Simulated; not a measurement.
# C3H6ClGa: single points with varied inputs, part 2 of 2

Gaussian basis; the settings change from run to run. The steps go on from the part before.

**6. LC-wPBE/def2-TZVPD**

Set apart from the defaults: high accuracy.

The input, in.yaml:

```yaml
crystal:
  periodic: [false, false, false]
  atoms:
    - {symbol: C, position_ang: [-1.761282, 0.766079, -1.485309]}
    - {symbol: C, position_ang: [-1.190837, -0.160536, -0.717898]}
    - {symbol: Ga, position_ang: [0.469059, 0.190997, 0.227482]}
    - {symbol: C, position_ang: [1.567825, -0.900564, 1.415213]}
    - {symbol: Cl, position_ang: [1.222285, 2.196318, -0.126137]}
    - {symbol: H, position_ang: [-1.320604, 1.751399, -1.611650]}
    - {symbol: H, position_ang: [-2.690813, 0.583017, -2.020122]}
    - {symbol: H, position_ang: [-1.677695, -1.130119, -0.628691]}
    - {symbol: H, position_ang: [1.652718, -0.409639, 2.387166]}
    - {symbol: H, position_ang: [1.153797, -1.899497, 1.556656]}
    - {symbol: H, position_ang: [2.575548, -0.987435, 1.003279]}
basis:
  gaussian: {orbitals: def2-TZVPD}
hamiltonian: {xc: {name: LC-wPBE}}
accuracy: high
output: {forces: true}
```

The run is started by

```
$ dft run in.yaml --threads 4 --pin off --events-out ev --progress --plain --max-ram 10444MiB
```

The log of the run (excerpt; [...] marks lines left out):

```text
Functional definition: LC-wPBE
  name "LC-wPBE"
  cite "Vydrov & Scuseria, J. Chem. Phys. 125, 234109 (2006) doi:10.1063/1.2409292"
  cite "Heyd & Scuseria, J. Chem. Phys. 120, 7274 (2004) doi:10.1063/1.1668634"
  cite "Ernzerhof & Perdew, J. Chem. Phys. 109, 3313 (1998) doi:10.1063/1.476928"
  cite "Perdew, Burke & Ernzerhof, Phys. Rev. Lett. 77, 3865 (1996) doi:10.1103/PhysRevLett.77.3865"
  parent pbe
[...]
4304 factors; integrals over basis functions are off by at most 5.0e-9 eV
1061 factors; integrals over basis functions are off by at most 3.6e-9 eV
[...]
mean field -68099.90808294 eV, -2502.6254622724 hartree, gradient 1.7e-8 eV, S^2 0.000000; 0 other end points of the search recorded, 0 dependent functions left out
[...]
reference -68099.90808294 eV, -2502.6254622725 hartree; 36, 36 occupied and 229, 229 virtual orbitals, 4304 factors
[...]
Atom 1 at    -1.190837    -0.160536    -0.717898 Å, force     0.068137     0.241625    -0.056590 eV/Å
Atom 2 at     0.469059     0.190997     0.227482 Å, force     0.034581     0.053441    -0.000770 eV/Å
Atom 3 at     1.567825    -0.900564     1.415213 Å, force    -0.150144     0.157982    -0.164358 eV/Å
Atom 4 at     1.222285     2.196318    -0.126137 Å, force    -0.086475    -0.252004     0.050135 eV/Å
Atom 5 at    -1.320604     1.751399    -1.611650 Å, force    -0.003319    -0.027263     0.009572 eV/Å
Atom 6 at    -2.690813     0.583017    -2.020122 Å, force     0.032387    -0.012904     0.026540 eV/Å
Atom 7 at    -1.677695    -1.130119    -0.628691 Å, force    -0.000714     0.047680    -0.020475 eV/Å
Atom 8 at     1.652718    -0.409639     2.387166 Å, force    -0.002955    -0.030304    -0.046489 eV/Å
Atom 9 at     1.153797    -1.899497     1.556656 Å, force     0.027448     0.043443    -0.000226 eV/Å
Atom 10 at     2.575548    -0.987435     1.003279 Å, force    -0.049693    -0.001177     0.023630 eV/Å
Dipole moment:    -0.228529    -0.517371     0.068933 e Å
```

Run time: 30 s. Hardware: 4 threads of Arm Neoverse V1, shared host; peak memory 2.4 GiB.

Largest force 0.313 eV/Å, dipole 2.74 D.

**7. r2SCAN0/6-31G***

This run has a point charge of -1.00 e beside it, relativity set to none.

in.yaml: that of step 6 with these lines changed.

```diff
@@ -15,5 +15,3 @@
 basis:
-  gaussian: {orbitals: def2-TZVPD}
-hamiltonian: {xc: {name: LC-wPBE}}
-accuracy: high
-output: {forces: true}
+  gaussian: {orbitals: "6-31G*", point_charges: [{charge: -1.00, position_ang: [7.531, -0.558, 0.569]}]}
+hamiltonian: {xc: {name: r2SCAN0}, pseudopotentials: {relativity: none}}
```

The command is unchanged.

The log of the run (excerpt; [...] marks lines left out):

```text
Functional definition: r2SCAN0
  name "r2SCAN0"
  cite "Bursch, Neugebauer, Ehlert & Grimme, J. Chem. Phys. 156, 134105 (2022) doi:10.1063/5.0086040"
  cite "Furness, Kaplan, Ning, Perdew & Sun, J. Phys. Chem. Lett. 11, 8208 (2020) doi:10.1021/acs.jpclett.0c02405"
  cite "Furness, Kaplan, Ning, Perdew & Sun, J. Phys. Chem. Lett. 11, 9248 (2020) doi:10.1021/acs.jpclett.0c03077"
  parent r2scan
[...]
1095 factors; integrals over basis functions are off by at most 5.8e-4 eV
[...]
mean field -68098.34997371 eV, -2502.5682028145 hartree, gradient 2.1e-5 eV, S^2 0.000000; 0 other end points of the search recorded, 0 dependent functions left out
reference -68098.34998402 eV, -2502.5682031931 hartree; 36, 36 occupied and 75, 75 virtual orbitals, 1095 factors
Total energy: -68098.34998402 eV, -2502.5682031931 hartree
```

It took 2.9 s on 4 threads of Arm Neoverse V1, shared host.

**8. wB97/def2-TZVP**

Options: atoms shaken by 0.08 Å, high accuracy, the search for lower states set to off.

The input, in.yaml:

```yaml
crystal:
  periodic: [false, false, false]
  atoms:
    - {symbol: C, position_ang: [-1.915424, 0.809286, -1.406256]}
    - {symbol: C, position_ang: [-1.291946, -0.166644, -0.741457]}
    - {symbol: Ga, position_ang: [0.571760, 0.195207, 0.285118]}
    - {symbol: C, position_ang: [1.552213, -0.969226, 1.451030]}
    - {symbol: Cl, position_ang: [1.297874, 2.216203, -0.139076]}
    - {symbol: H, position_ang: [-1.312857, 1.763413, -1.613759]}
    - {symbol: H, position_ang: [-2.663228, 0.699663, -2.159563]}
    - {symbol: H, position_ang: [-1.854315, -1.048437, -0.725746]}
    - {symbol: H, position_ang: [1.592073, -0.479414, 2.251062]}
    - {symbol: H, position_ang: [1.216904, -1.807599, 1.606679]}
    - {symbol: H, position_ang: [2.491605, -1.139723, 1.087996]}
basis:
  gaussian: {orbitals: def2-TZVP}
hamiltonian: {xc: {name: wB97}}
accuracy: high
scf: {lower_state_search: off}
output: {forces: true}
```

The command is unchanged.

The log of the run (excerpt; [...] marks lines left out):

```text
Functional definition: wB97
  name "wB97"
  cite "Chai & Head-Gordon, J. Chem. Phys. 128, 084106 (2008) doi:10.1063/1.2834918"
  cite "Becke, J. Chem. Phys. 107, 8554 (1997) doi:10.1063/1.475007"
[...]
  # The coefficients of nought are those of the uniform gas.
[...]
      + integral(e_c_pw_opposite_spin*poly(b97_u_opposite, 1, cos1, cos2, cos3, cos4))
[...]
3777 factors; integrals over basis functions are off by at most 4.8e-8 eV
803 factors; integrals over basis functions are off by at most 1.3e-8 eV
[...]
mean field -68113.50892726 eV, -2503.1252840823 hartree, gradient 9.0e-8 eV, S^2 0.000000; 0 other end points of the search recorded, 0 dependent functions left out
[...]
reference -68113.50892613 eV, -2503.1252840408 hartree; 36, 36 occupied and 178, 178 virtual orbitals, 3777 factors
Total energy: -68113.50892613 eV, -2503.1252840408 hartree
[...]
Atom 2 at     0.571760     0.195207     0.285118 Å, force    -2.339700     0.013990    -1.692022 eV/Å
Atom 3 at     1.552213    -0.969226     1.451030 Å, force     1.134939     4.953767    -7.199257 eV/Å
Atom 4 at     1.297874     2.216203    -0.139076 Å, force    -0.200782    -0.676875     0.176420 eV/Å
Atom 5 at    -1.312857     1.763413    -1.613759 Å, force    -1.089911    -0.965250     0.747104 eV/Å
Atom 6 at    -2.663228     0.699663    -2.159563 Å, force    -1.245465    -0.443935     0.139225 eV/Å
Atom 7 at    -1.854315    -1.048437    -0.725746 Å, force    -0.355585    -1.901894     0.338092 eV/Å
Atom 8 at     1.592073    -0.479414     2.251062 Å, force     0.718093     4.105806     7.098275 eV/Å
Atom 9 at     1.216904    -1.807599     1.606679 Å, force    -4.312920    -8.948847     1.549413 eV/Å
Atom 10 at     2.491605    -1.139723     1.087996 Å, force     2.841407     0.005394    -1.026180 eV/Å
Dipole moment:     0.002973    -0.538830     0.170800 e Å
Checks for a lower state left out: stability, starts, cluster_reference, orbital_swaps, neighbouring_geometries, increment
```

Run time: 23 s. Hardware: 4 threads of Arm Neoverse V1, shared host; peak memory 1.1 GiB.

Largest force 10.054 eV/Å, dipole 2.72 D.

**9. wB97M-V/def2-mTZVPP**

Set apart from the defaults: charge -1, multiplicity 2, relativity set to none.

The input, in.yaml:

```yaml
crystal:
  periodic: [false, false, false]
  atoms:
    - {symbol: C, position_ang: [-1.761282, 0.766079, -1.485309]}
    - {symbol: C, position_ang: [-1.190837, -0.160536, -0.717898]}
    - {symbol: Ga, position_ang: [0.469059, 0.190997, 0.227482]}
    - {symbol: C, position_ang: [1.567825, -0.900564, 1.415213]}
    - {symbol: Cl, position_ang: [1.222285, 2.196318, -0.126137]}
    - {symbol: H, position_ang: [-1.320604, 1.751399, -1.611650]}
    - {symbol: H, position_ang: [-2.690813, 0.583017, -2.020122]}
    - {symbol: H, position_ang: [-1.677695, -1.130119, -0.628691]}
    - {symbol: H, position_ang: [1.652718, -0.409639, 2.387166]}
    - {symbol: H, position_ang: [1.153797, -1.899497, 1.556656]}
    - {symbol: H, position_ang: [2.575548, -0.987435, 1.003279]}
basis:
  gaussian: {orbitals: def2-mTZVPP}
total_charge: -1
magnetization: {spin_polarized: true, initial_magnetization: 1}
hamiltonian: {xc: {name: wB97M-V}, pseudopotentials: {relativity: none}}
output: {forces: true}
```

Same command.

The log of the run:

```text
Functional definition: wB97M-V
  name "wB97M-V"
  cite "Mardirossian & Head-Gordon, J. Chem. Phys. 144, 214110 (2016) doi:10.1063/1.4952647"
  cite "Becke, J. Chem. Phys. 107, 8554 (1997) doi:10.1063/1.475007"
  cite "Vydrov & Van Voorhis, J. Chem. Phys. 133, 244103 (2010) doi:10.1063/1.3521275"
  # Of w^i u^j: cxij and so on, Table III.
  parameter omega = 0.3/bohr
  parameter cx = 0.15
  parameter cx01 = 1.007
  parameter cx10 = 0.259
  parameter css00 = 0.443
  parameter css04 = -1.437
  parameter css10 = -4.535
  parameter css20 = -3.390
  parameter css43 = 4.278
  parameter cos00 = 1.000
  parameter cos10 = 1.358
  parameter cos20 = 2.924
  parameter cos21 = -8.812
  parameter cos60 = -1.390
  parameter cos61 = 9.142
  parameter b = 6.0
  parameter c = 0.01
  gx(w, u) = 1 - cx + cx01*u + cx10*w
  gss(w, u) = css00 + css04*u^4 + css10*w + css20*w^2 + css43*w^4*u^3
  gos(w, u) = cos00 + cos10*w + (cos20 + cos21*u)*w^2 + (cos60 + cos61*u)*w^6
  exchange = spin_sum(e_x_unif_sr(omega)*gx(b97_w, b97_u_x)) + cx*exact_x_sr(omega) + exact_x_lr(omega)
  correlation = spin_sum(e_c_pw_mod_same_spin*gss(b97_w, b97_u_same))
      + integral(e_c_pw_mod_opposite_spin*gos(b97_w_opposite, b97_u_opposite)) + vv10(b, c)
1390 factors; integrals over basis functions are off by at most 1.3e-3 eV
329 factors; integrals over basis functions are off by at most 9.1e-6 eV
mean field evaluation 1: about -68100.6305 eV, gradient 3.5e1 eV
mean field evaluation 2: about -68100.5371 eV, gradient 3.8e1 eV
mean field evaluation 4: about -68106.3118 eV, gradient 1.9e0 eV
mean field evaluation 8: about -68106.4900 eV, gradient 5.6e-1 eV
mean field evaluation 16: about -68106.5110 eV, gradient 1.9e-2 eV
mean field -68106.51098668 eV, -2502.8681145093 hartree, gradient 1.1e-5 eV, S^2 0.761501; 0 other end points of the search recorded, 0 dependent functions left out
the calculation of the forces begins
reference -68106.51103496 eV, -2502.8681162836 hartree; 37, 36 occupied and 113, 114 virtual orbitals, 1390 factors
Total energy: -68106.51103496 eV, -2502.8681162836 hartree
Atom 0 at    -1.761282     0.766079    -1.485309 Å, force    -1.006544     0.986048    -1.080683 eV/Å
Atom 1 at    -1.190837    -0.160536    -0.717898 Å, force     1.342229    -0.651562     1.161290 eV/Å
Atom 2 at     0.469059     0.190997     0.227482 Å, force    -1.352199    -1.196098    -0.389618 eV/Å
Atom 3 at     1.567825    -0.900564     1.415213 Å, force     0.543689    -0.007384     0.371274 eV/Å
Atom 4 at     1.222285     2.196318    -0.126137 Å, force     0.528923     1.156903    -0.140847 eV/Å
Atom 5 at    -1.320604     1.751399    -1.611650 Å, force    -0.040206    -0.028665    -0.013994 eV/Å
Atom 6 at    -2.690813     0.583017    -2.020122 Å, force    -0.047929     0.037603    -0.048005 eV/Å
Atom 7 at    -1.677695    -1.130119    -0.628691 Å, force    -0.004836    -0.036056     0.012301 eV/Å
Atom 8 at     1.652718    -0.409639     2.387166 Å, force     0.034869    -0.128069     0.064126 eV/Å
Atom 9 at     1.153797    -1.899497     1.556656 Å, force    -0.023104    -0.010427    -0.012507 eV/Å
Atom 10 at     2.575548    -0.987435     1.003279 Å, force     0.025108    -0.122294     0.076664 eV/Å
Dipole moment:     0.222144    -0.299079     0.273852 e Å
```

Wall time 17 s (4 threads of Arm Neoverse V1, shared host); peak memory 0.88 GiB.

Largest force 1.891 eV/Å, ⟨S²⟩ 0.762.

**10. The runs in one table**

```tsv
level	charge	multiplicity	geometry	functions	energy (eV)	time
SPW92/def2-TZVPD	0	1	relaxed	265	-67958.911	3.1 s
PBE/6-31G*	0	1	shaken	111	-68082.745	1.3 s
HSE06/cc-pVDZ	0	1	shaken	117	-68092.655	2.5 s
wB97X/ANO-RCC-VTZP	1	2	relaxed	251	-68660.871	1.9 min
LC-wPBE/def2-TZVPD	0	1	relaxed	265	-68099.908	30 s
r2SCAN0/6-31G*	0	1	relaxed, point charge	111	-68098.350	2.9 s
wB97/def2-TZVP	0	1	shaken	214	-68113.509	23 s
wB97M-V/def2-mTZVPP	-1	2	relaxed	150	-68106.511	17 s
```

**11. What came out**

This closing draws on all 2 parts.

| quantity | value |
| --- | --- |
| runs | 8 |
| quickest | PBE/6-31G*, 1.3 s |
| slowest | wB97X/ANO-RCC-VTZP, 1.9 min |
| spread of total energies, same state and geometry | 141.0 eV |
| dipole, same state and geometry | 2.65 to 2.74 D |

wB97X/ANO-RCC-VTZP took 87 times as long as PBE/6-31G*. The jobs differ in tasks and options as well as level. Total energies at one charge and spin differ by 141 eV between levels, so only differences within one level mean anything. At the PBE0-D4/def2-TZVP geometry and in the same state, the sound runs without point charges leave forces up to 0.57 eV/Å (SPW92/def2-TZVPD), against 12.3 eV/Å where the atoms were moved.
